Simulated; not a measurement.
**AlGaH (doublet): the correlation ladder at distance Al1–H3 = 2.538 Å, 6-31G**

How much of the correlation energy of AlGaH (doublet) does each wave-function method recover here?

Program: an electronic-structure code, Gaussian basis. Level of theory: 6-31G, core rule «outside noble gas», up to 19 orbitals frozen. These are calculated values, not measurements.

The runs, in order: UHF; CCSD(T) on ROHF; CCSD(T) on UHF; BCCD(T) on ROHF; CISD; CCSDT(Q) on ROHF; CCSDT(Q) on UHF; CASSCF and MRCISD+Q, 3 electrons in 3 orbitals; CASSCF and NEVPT2, 3 electrons in 3 orbitals; CASSCF and MRCISD+Q, 7 electrons in 9 orbitals; CASSCF and NEVPT2, 7 electrons in 9 orbitals; Full CI; Full CI in the symmetry of the determinant.

21 further runs of the same task are left out: 2 for a known fault of the program, 15 that didn't finish, 4 set aside as unsound or not needed.

### 1 What is computed

The geometry derives from a PBE0/def2-TZVP stationary point (not a proven minimum). One bond is set to the value named and the two fragments are kept rigid. No spin-orbit coupling is included. The filled d shell of Ga may be among the frozen orbitals whatever the setting's name suggests; the logs give the count.

3 atoms, charge 0, spin multiplicity 2.

Atoms are counted from 1 here; the program's logs count them from 0.

Bond lengths: Al1–Ga2 2.670 Å.

Geometry (Å):

| atom | x (Å) | y (Å) | z (Å) |
| --- | --- | --- | --- |
| Al1 | 0.00000 | 0.00000 | 0.04417 |
| Ga2 | 0.00000 | 0.00000 | -2.62633 |
| H3 | 0.00000 | 0.00000 | 2.58217 |

In the tables R marks a restricted open-shell determinant and U an unrestricted one; 'pair' is the active space of 3 electrons in 3 orbitals; 'valence' is the active space of 7 electrons in 9 orbitals; energies count from the table's Hartree-Fock row.

### 2 UHF

The input, in.yaml:

```yaml
crystal:
  periodic: [false, false, false]
  atoms:
    - {symbol: Al, position_ang: [0.000000, 0.000000, 0.044167]}
    - {symbol: Ga, position_ang: [0.000000, 0.000000, -2.626333]}
    - {symbol: H, position_ang: [0.000000, 0.000000, 2.582167]}
basis:
  gaussian: {orbitals: 6-31G}
magnetization: {spin_polarized: true, initial_magnetization: 1}
hamiltonian: {xc: hf}
output: {orbitals: {seedname: orbitals}}
```

Run with:

```
dft run in.yaml --threads 1 --pin off --events-out ev --progress --plain --max-ram 2393MiB
```

The log of the run:

```text
Functional definition: HF
  name "HF"
  cite "Fock, Z. Phys. 61, 126 (1930) doi:10.1007/BF01340294"
  parent pbe
  exchange = exact_x
  correlation = 0
420 factors; integrals over basis functions are off by at most 2.0e-4 eV
mean field evaluation 1: about -58918.6628 eV, gradient 7.5e0 eV
mean field evaluation 2: about -58918.6703 eV, gradient 7.5e0 eV
mean field evaluation 4: about -58919.9360 eV, gradient 1.2e0 eV
mean field evaluation 8: about -58919.9562 eV, gradient 9.8e-2 eV
mean field evaluation 16: about -58919.9583 eV, gradient 8.3e-3 eV
mean field evaluation 32: about -58919.5470 eV, gradient 6.3e-1 eV
mean field evaluation 64: about -58919.1061 eV, gradient 1.0e0 eV
mean field evaluation 96: about -58918.6628 eV, gradient 7.5e0 eV
mean field evaluation 128: about -58920.3444 eV, gradient 9.1e-2 eV
mean field evaluation 160: about -58916.0436 eV, gradient 8.2e0 eV
mean field evaluation 192: about -58919.0825 eV, gradient 4.1e0 eV
mean field evaluation 224: about -58920.2316 eV, gradient 2.5e-1 eV
mean field evaluation 256: about -58919.6792 eV, gradient 2.9e-1 eV
mean field evaluation 288: about -58919.2098 eV, gradient 3.2e-1 eV
mean field evaluation 320: about -58919.9583 eV, gradient 1.0e-3 eV
mean field -58920.34750067 eV, -2165.2828330036 hartree, gradient 4.9e-6 eV, S^2 1.414306; 8 other end points of the search recorded, 0 dependent functions left out
reference -58920.34750067 eV, -2165.2828330036 hartree; 23, 22 occupied and 21, 22 virtual orbitals, 420 factors
Total energy: -58920.34750067 eV, -2165.2828330036 hartree
```

Wall time 2.5 s (1 thread of Arm Neoverse V2, shared host).

From the report: ⟨S²⟩ of the determinant 1.414 (pure doublet: 0.75). The determinant is far from a pure spin state, so its energy mixes those of several spin states (harmless only where they are near-degenerate, as at dissociation).

### 3 CCSD(T) on ROHF

in.yaml: that of step 2 with these lines changed.

```diff
@@ -8,4 +8,3 @@
   gaussian: {orbitals: 6-31G}
-magnetization: {spin_polarized: true, initial_magnetization: 1}
-hamiltonian: {xc: hf}
-output: {orbitals: {seedname: orbitals}}
+magnetization: {spin_polarized: false, initial_magnetization: 1}
+correlation: {method: ccsd_t, electrons: outside_noble_gas}
```

The command is unchanged.

The log of the run (excerpt; [...] marks lines left out):

```text
Functional definition: HF
  name "HF"
  cite "Fock, Z. Phys. 61, 126 (1930) doi:10.1007/BF01340294"
  parent pbe
[...]
420 factors; integrals over basis functions are off by at most 2.0e-4 eV
[...]
mean field -58919.94493000 eV, -2165.2680388044 hartree, gradient 3.4e-6 eV, S^2 0.750000; 11 other end points of the search recorded, 0 dependent functions left out
[...]
determinant -58919.94493000 eV, -2165.2680388044 hartree, with singles and doubles -58922.75808003 eV, -2165.3714201613 hartree
determinant -58918.97140157 eV, -2165.2322622947 hartree, with singles and doubles -58921.37218517 eV, -2165.3204894646 hartree
determinant -58918.68034534 eV, -2165.2215661753 hartree, with singles and doubles -58921.34874184 eV, -2165.3196279379 hartree
determinant -58917.58899074 eV, -2165.1814596337 hartree, with singles and doubles -58920.64533779 eV, -2165.2937783160 hartree
determinant -58919.75584124 eV, -2165.2610899208 hartree, with singles and doubles -58922.75619274 eV, -2165.3713508044 hartree
determinant -58919.75584124 eV, -2165.2610899208 hartree, with singles and doubles -58922.75358283 eV, -2165.3712548920 hartree
determinant -58919.94493000 eV, -2165.2680388044 hartree, with singles and doubles -58922.75769606 eV, -2165.3714060505 hartree
unrestricted determinant -58920.34750066 eV, -2165.2828330032 hartree, S^2 1.4143
19 core orbitals not correlated: weight in the atoms' cores, before any rotation towards them, 0.999 or more for the frozen orbitals, at most 0.000 for the correlated occupied ones
reference -58919.94493000 eV, -2165.2680388044 hartree; 4, 3 occupied and 21, 22 virtual orbitals, 420 factors
second order -1.80398520 eV of doubles, -0.00751171 eV of singles
cycle   1  -2.81276717 eV  change   -1.1e-6 eV  update   6.1e-6
perturbative correction -0.09886735 eV, -0.0036333082 hartree
Total energy: -58922.85656452 eV, -2165.3750393994 hartree
```

Wall time 7.5 s (1 thread of Arm Neoverse V2, shared host).

From the report: correlation -2.9116 eV; T1 0.040; largest double amplitude 0.21.

### 4 CCSD(T) on UHF

in.yaml: that of step 3 with these lines changed.

```diff
@@ -8,3 +8,3 @@
   gaussian: {orbitals: 6-31G}
-magnetization: {spin_polarized: false, initial_magnetization: 1}
+magnetization: {spin_polarized: true, initial_magnetization: 1}
 correlation: {method: ccsd_t, electrons: outside_noble_gas}
```

Same command.

The log of the run (excerpt; [...] marks lines left out):

```text
Functional definition: HF
  name "HF"
  cite "Fock, Z. Phys. 61, 126 (1930) doi:10.1007/BF01340294"
  parent pbe
[...]
420 factors; integrals over basis functions are off by at most 2.0e-4 eV
[...]
mean field -58920.34750067 eV, -2165.2828330036 hartree, gradient 3.0e-6 eV, S^2 1.414306; 36 other end points of the search recorded, 0 dependent functions left out
determinant -58920.34750067 eV, -2165.2828330036 hartree, with singles and doubles -58922.69552893 eV, -2165.3691214507 hartree
determinant -58920.23697664 eV, -2165.2787713205 hartree, with singles and doubles -58922.65451144 eV, -2165.3676140856 hartree
determinant -58919.68374835 eV, -2165.2584405558 hartree, with singles and doubles -58921.78361135 eV, -2165.3356090977 hartree
determinant -58919.56065790 eV, -2165.2539170654 hartree, with singles and doubles -58921.63570349 eV, -2165.3301735842 hartree
[...]
determinant -58920.34750067 eV, -2165.2828330036 hartree, with singles and doubles -58922.72605300 eV, -2165.3702431895 hartree
determinant -58920.23697664 eV, -2165.2787713205 hartree, with singles and doubles -58922.70128966 eV, -2165.3693331537 hartree
determinant -58919.95832267 eV, -2165.2685309758 hartree, with singles and doubles -58922.75693530 eV, -2165.3713780933 hartree
19 core orbitals not correlated: weight in the atoms' cores, before any rotation towards them, 0.999 or more for the frozen orbitals, at most 0.000 for the correlated occupied ones
reference -58920.34750067 eV, -2165.2828330036 hartree; 4, 3 occupied and 21, 22 virtual orbitals, 420 factors
second order -1.36541557 eV of doubles, -0.00000000 eV of singles
cycle   1  -2.37855007 eV  change    2.3e-6 eV  update   6.3e-6
[...]
cycle   3  -2.37853727 eV  change    5.0e-6 eV  update   2.8e-6
perturbative correction -0.09675712 eV, -0.0035557585 hartree
Total energy: -58922.82279506 eV, -2165.3737983948 hartree
```

It took 16 s on 1 thread of Arm Neoverse V2, shared host.

From the report: ⟨S²⟩ of the determinant 1.414 (pure doublet: 0.75); correlation -2.4753 eV; T1 0.090; largest double amplitude 0.16. The determinant is far from a pure spin state, so its energy mixes those of several spin states (harmless only where they are near-degenerate, as at dissociation).

### 5 BCCD(T) on ROHF

in.yaml: that of step 4 with these lines changed.

```diff
@@ -8,3 +8,3 @@
   gaussian: {orbitals: 6-31G}
-magnetization: {spin_polarized: true, initial_magnetization: 1}
-correlation: {method: ccsd_t, electrons: outside_noble_gas}
+magnetization: {spin_polarized: false, initial_magnetization: 1}
+correlation: {method: bccd_t, electrons: outside_noble_gas}
```

The command is unchanged.

The log of the run (excerpt; [...] marks lines left out):

```text
Functional definition: HF
  name "HF"
  cite "Fock, Z. Phys. 61, 126 (1930) doi:10.1007/BF01340294"
  parent pbe
[...]
420 factors; integrals over basis functions are off by at most 2.0e-4 eV
[...]
mean field -58919.94493000 eV, -2165.2680388044 hartree, gradient 3.4e-6 eV, S^2 0.750000; 11 other end points of the search recorded, 0 dependent functions left out
[...]
determinant -58919.94493000 eV, -2165.2680388044 hartree, with singles and doubles -58922.75808003 eV, -2165.3714201613 hartree
determinant -58918.97140157 eV, -2165.2322622947 hartree, with singles and doubles -58921.37218517 eV, -2165.3204894646 hartree
determinant -58918.68034534 eV, -2165.2215661753 hartree, with singles and doubles -58921.34874184 eV, -2165.3196279379 hartree
determinant -58917.58899074 eV, -2165.1814596337 hartree, with singles and doubles -58920.64533779 eV, -2165.2937783160 hartree
determinant -58919.75584124 eV, -2165.2610899208 hartree, with singles and doubles -58922.75619274 eV, -2165.3713508044 hartree
determinant -58919.75584124 eV, -2165.2610899208 hartree, with singles and doubles -58922.75358283 eV, -2165.3712548920 hartree
determinant -58919.94493000 eV, -2165.2680388044 hartree, with singles and doubles -58922.75769606 eV, -2165.3714060505 hartree
unrestricted determinant -58920.34750066 eV, -2165.2828330032 hartree, S^2 1.4143
19 core orbitals not correlated: weight in the atoms' cores, before any rotation towards them, 0.999 or more for the frozen orbitals, at most 0.000 for the correlated occupied ones
reference -58919.94493000 eV, -2165.2680388044 hartree; 4, 3 occupied and 21, 22 virtual orbitals, 420 factors
second order -1.80398520 eV of doubles, -0.00751171 eV of singles
cycle   1  -2.81634439 eV  change   -3.6e-3 eV  update   2.2e-2
[...]
cycle  14  -2.80907212 eV  change    1.4e-6 eV  update   7.5e-6
perturbative correction -0.10029223 eV, -0.0036856715 hartree
Total energy: -58922.85429435 eV, -2165.3749559721 hartree
```

Wall time 7.5 s (1 thread of Arm Neoverse V2, shared host).

From the report: correlation -2.9094 eV; largest double amplitude 0.21.

### 6 CISD

in.yaml: that of step 5 with these lines changed.

```diff
@@ -9,2 +9,2 @@
 magnetization: {spin_polarized: false, initial_magnetization: 1}
-correlation: {method: bccd_t, electrons: outside_noble_gas}
+correlation: {active_space: {ras: {orbitals: [3, 1, 21], electrons: 7, max_holes: 2, max_particles: 2}, fixed_orbitals: true}}
```

Launched as before.

The log of the run:

```text
Functional definition: HF
  name "HF"
  cite "Fock, Z. Phys. 61, 126 (1930) doi:10.1007/BF01340294"
  parent pbe
  exchange = exact_x
  correlation = 0
420 factors; integrals over basis functions are off by at most 2.0e-4 eV
mean field evaluation 1: about -58918.6375 eV, gradient 1.0e1 eV
mean field evaluation 2: about -58918.6448 eV, gradient 1.0e1 eV
mean field evaluation 4: about -58919.9214 eV, gradient 1.7e0 eV
mean field evaluation 8: about -58919.9419 eV, gradient 1.7e-1 eV
mean field evaluation 16: about -58919.8310 eV, gradient 2.2e0 eV
mean field evaluation 32: about -58919.8310 eV, gradient 2.2e0 eV
mean field evaluation 64: about -58918.6796 eV, gradient 1.5e-1 eV
mean field -58919.94493000 eV, -2165.2680388044 hartree, gradient 3.4e-6 eV, S^2 0.750000; 8 other end points of the search recorded, 0 dependent functions left out
reference -58919.94493000 eV, -2165.2680388044 hartree; 23, 22 occupied and 21, 22 virtual orbitals, 420 factors
state -58922.53812744 eV, -2165.3633370527 hartree
Total energy: -58922.53812744 eV, -2165.3633370527 hartree
```

It took 1.4 s on 1 thread of Arm Neoverse V2, shared host.

From the report: 3,614 determinants.

### 7 CCSDT(Q) on ROHF

in.yaml: that of step 6 with these lines changed.

```diff
@@ -9,2 +9,2 @@
 magnetization: {spin_polarized: false, initial_magnetization: 1}
-correlation: {active_space: {ras: {orbitals: [3, 1, 21], electrons: 7, max_holes: 2, max_particles: 2}, fixed_orbitals: true}}
+correlation: {method: ccsdt_q, electrons: outside_noble_gas}
```

Same command.

The log of the run (excerpt; [...] marks lines left out):

```text
Functional definition: HF
  name "HF"
  cite "Fock, Z. Phys. 61, 126 (1930) doi:10.1007/BF01340294"
  parent pbe
[...]
720 factors; integrals over basis functions are off by at most 8.6e-8 eV
[...]
mean field -58919.94498960 eV, -2165.2680409947 hartree, gradient 1.0e-6 eV, S^2 0.750000; 10 other end points of the search recorded, 0 dependent functions left out
[...]
determinant -58919.94498960 eV, -2165.2680409947 hartree, with singles and doubles -58922.75813299 eV, -2165.3714221075 hartree
determinant -58918.97141722 eV, -2165.2322628697 hartree, with singles and doubles -58921.37240288 eV, -2165.3204974653 hartree
determinant -58918.68038681 eV, -2165.2215676993 hartree, with singles and doubles -58921.34881442 eV, -2165.3196306054 hartree
determinant -58917.58901674 eV, -2165.1814605889 hartree, with singles and doubles -58920.64507630 eV, -2165.2937687063 hartree
determinant -58919.75589318 eV, -2165.2610918295 hartree, with singles and doubles -58922.75598884 eV, -2165.3713433114 hartree
determinant -58919.75589318 eV, -2165.2610918295 hartree, with singles and doubles -58922.75367890 eV, -2165.3712584226 hartree
determinant -58919.94498960 eV, -2165.2680409947 hartree, with singles and doubles -58922.75779227 eV, -2165.3714095862 hartree
unrestricted determinant -58920.34757346 eV, -2165.2828356786 hartree, S^2 1.4143
19 core orbitals not correlated: weight in the atoms' cores, before any rotation towards them, 0.999 or more for the frozen orbitals, at most 0.000 for the correlated occupied ones
reference -58919.94498960 eV, -2165.2680409947 hartree; 4, 3 occupied and 21, 22 virtual orbitals, 720 factors
second order -1.80405076 eV of doubles, -0.00751064 eV of singles
cycle   1  -2.36022443 eV  change   -5.5e-1 eV  update   1.1e-1
[...]
cycle  27  -2.95099703 eV  change   -3.1e-7 eV  update   5.2e-7
perturbative correction -0.00588405 eV, -0.0002162349 hartree
Total energy: -58922.90187068 eV, -2165.3767043701 hartree
```

It took 13 s on 1 thread of Arm Neoverse V2, shared host.

From the report: correlation -2.9569 eV; T1 0.043; largest double amplitude 0.24.

### 8 CCSDT(Q) on UHF

in.yaml: that of step 7 with these lines changed.

```diff
@@ -8,3 +8,3 @@
   gaussian: {orbitals: 6-31G}
-magnetization: {spin_polarized: false, initial_magnetization: 1}
+magnetization: {spin_polarized: true, initial_magnetization: 1}
 correlation: {method: ccsdt_q, electrons: outside_noble_gas}
```

Same command.

The log of the run (excerpt; [...] marks lines left out):

```text
Functional definition: HF
  name "HF"
  cite "Fock, Z. Phys. 61, 126 (1930) doi:10.1007/BF01340294"
  parent pbe
[...]
720 factors; integrals over basis functions are off by at most 8.6e-8 eV
[...]
mean field -58920.34757346 eV, -2165.2828356786 hartree, gradient 1.9e-6 eV, S^2 1.414314; 39 other end points of the search recorded, 0 dependent functions left out
determinant -58920.34757346 eV, -2165.2828356786 hartree, with singles and doubles -58922.69571078 eV, -2165.3691281335 hartree
determinant -58920.23705228 eV, -2165.2787741002 hartree, with singles and doubles -58922.65460056 eV, -2165.3676173607 hartree
determinant -58919.68389886 eV, -2165.2584460870 hartree, with singles and doubles -58921.78370782 eV, -2165.3356126430 hartree
determinant -58919.56076048 eV, -2165.2539208349 hartree, with singles and doubles -58921.63611860 eV, -2165.3301888390 hartree
[...]
determinant -58920.34757346 eV, -2165.2828356786 hartree, with singles and doubles -58922.72615007 eV, -2165.3702467570 hartree
determinant -58920.23705228 eV, -2165.2787741002 hartree, with singles and doubles -58922.70138406 eV, -2165.3693366229 hartree
determinant -58919.95838094 eV, -2165.2685331175 hartree, with singles and doubles -58922.75702976 eV, -2165.3713815646 hartree
19 core orbitals not correlated: weight in the atoms' cores, before any rotation towards them, 0.999 or more for the frozen orbitals, at most 0.000 for the correlated occupied ones
reference -58920.34757346 eV, -2165.2828356786 hartree; 4, 3 occupied and 21, 22 virtual orbitals, 720 factors
second order -1.36545638 eV of doubles, -0.00000000 eV of singles
cycle   1  -1.79710813 eV  change   -4.3e-1 eV  update   9.4e-2
[...]
cycle  26  -2.54369002 eV  change   -4.4e-7 eV  update   6.8e-7
perturbative correction -0.00863785 eV, -0.0003174350 hartree
Total energy: -58922.89990133 eV, -2165.3766319978 hartree
```

It took 26 s on 1 thread of Arm Neoverse V2, shared host.

From the report: ⟨S²⟩ of the determinant 1.414 (pure doublet: 0.75); correlation -2.5523 eV; T1 0.110; largest double amplitude 0.20. The determinant is far from a pure spin state, so its energy mixes those of several spin states (harmless only where they are near-degenerate, as at dissociation).

### 9 CASSCF and MRCISD+Q, 3 electrons in 3 orbitals

in.yaml: that of step 8 with these lines changed.

```diff
@@ -8,3 +8,3 @@
   gaussian: {orbitals: 6-31G}
-magnetization: {spin_polarized: true, initial_magnetization: 1}
-correlation: {method: ccsdt_q, electrons: outside_noble_gas}
+magnetization: {spin_polarized: false, initial_magnetization: 1}
+correlation: {method: fic_mrcisd_q, electrons: outside_noble_gas, active_space: {window: {electrons: 3, orbitals: 3}}}
```

The command is unchanged.

The log of the run (excerpt; [...] marks lines left out):

```text
Functional definition: HF
  name "HF"
  cite "Fock, Z. Phys. 61, 126 (1930) doi:10.1007/BF01340294"
  parent pbe
[...]
420 factors; integrals over basis functions are off by at most 2.0e-4 eV
[...]
mean field -58919.94493000 eV, -2165.2680388044 hartree, gradient 3.4e-6 eV, S^2 0.750000; 8 other end points of the search recorded, 0 dependent functions left out
reference -58919.94493000 eV, -2165.2680388044 hartree; 23, 22 occupied and 21, 22 virtual orbitals, 420 factors
state -58920.88618087 eV, -2165.3026291358 hartree
contracted CI cycle   1: correlation 0.00000000 eV, 0.0000000000 hartree, residual 6.63e0 eV
contracted CI cycle   2: correlation -1.74086648 eV, -0.0639756630 hartree, residual 1.73e0 eV
contracted CI cycle   3: correlation -1.84254466 eV, -0.0677122674 hartree, residual 5.79e-1 eV
contracted CI cycle   4: correlation -1.85587394 eV, -0.0682021092 hartree, residual 2.78e-1 eV
[...]
contracted CI cycle   8: correlation -2.37276070 eV, -0.0871973473 hartree, residual 1.51e-2 eV
contracted CI cycle   9: correlation -2.37276962 eV, -0.0871976751 hartree, residual 6.17e-3 eV
contracted CI cycle  10: correlation -2.37277119 eV, -0.0871977328 hartree, residual 2.53e-3 eV
contracted CI cycle  11: correlation -2.37277144 eV, -0.0871977422 hartree, residual 1.06e-3 eV
contracted CI cycle  12: correlation -2.37277149 eV, -0.0871977438 hartree, residual 4.53e-4 eV
state -58920.21624435 eV, -2165.2780094230 hartree; corrected -58922.98272638 eV, -2165.3796757624 hartree
state -58920.21624435 eV, -2165.2780094230 hartree; corrected -58922.98272638 eV, -2165.3796757624 hartree
the orbitals are reached from a further start. From the first start the search ends at -58920.88615277 eV, -2165.3026281034 hartree
WARN: the results are in doubt because another end's mean lies 0.670 eV lower, and its corrected mean 0.038 eV higher
Total energy: -58922.98272638 eV, -2165.3796757624 hartree
In doubt: another end's mean lies 0.670 eV lower, and its corrected mean 0.038 eV higher
```

Wall time 2.8 s (1 thread of Arm Neoverse V2, shared host).

From the report: 2 determinants; active occupations 1.96, 1.00, 0.04. Mind the lines of doubt at the end of the log.

### 10 CASSCF and NEVPT2, 3 electrons in 3 orbitals

in.yaml: that of step 9 with these lines changed.

```diff
@@ -9,2 +9,2 @@
 magnetization: {spin_polarized: false, initial_magnetization: 1}
-correlation: {method: fic_mrcisd_q, electrons: outside_noble_gas, active_space: {window: {electrons: 3, orbitals: 3}}}
+correlation: {method: sc_nevpt2, electrons: outside_noble_gas, active_space: {window: {electrons: 3, orbitals: 3}}}
```

Same command.

The log of the run (excerpt; [...] marks lines left out):

```text
Functional definition: HF
  name "HF"
  cite "Fock, Z. Phys. 61, 126 (1930) doi:10.1007/BF01340294"
  parent pbe
[...]
420 factors; integrals over basis functions are off by at most 2.0e-4 eV
[...]
mean field -58919.94493000 eV, -2165.2680388044 hartree, gradient 3.4e-6 eV, S^2 0.750000; 8 other end points of the search recorded, 0 dependent functions left out
reference -58919.94493000 eV, -2165.2680388044 hartree; 23, 22 occupied and 21, 22 virtual orbitals, 420 factors
state -58920.88618087 eV, -2165.3026291358 hartree
state -58920.88618087 eV, -2165.3026291358 hartree; corrected -58922.17959647 eV, -2165.3501612824 hartree
state -58920.21624435 eV, -2165.2780094230 hartree
state -58920.21624435 eV, -2165.2780094230 hartree; corrected -58921.72848541 eV, -2165.3335832569 hartree
state -58920.88618087 eV, -2165.3026291358 hartree; corrected -58922.17959647 eV, -2165.3501612824 hartree
Total energy: -58922.17959647 eV, -2165.3501612824 hartree
```

Wall time 2.4 s (1 thread of Arm Neoverse V2, shared host).

From the report: 5 determinants; active occupations 1.83, 1.00, 0.17.

[end of part 1 of 2]
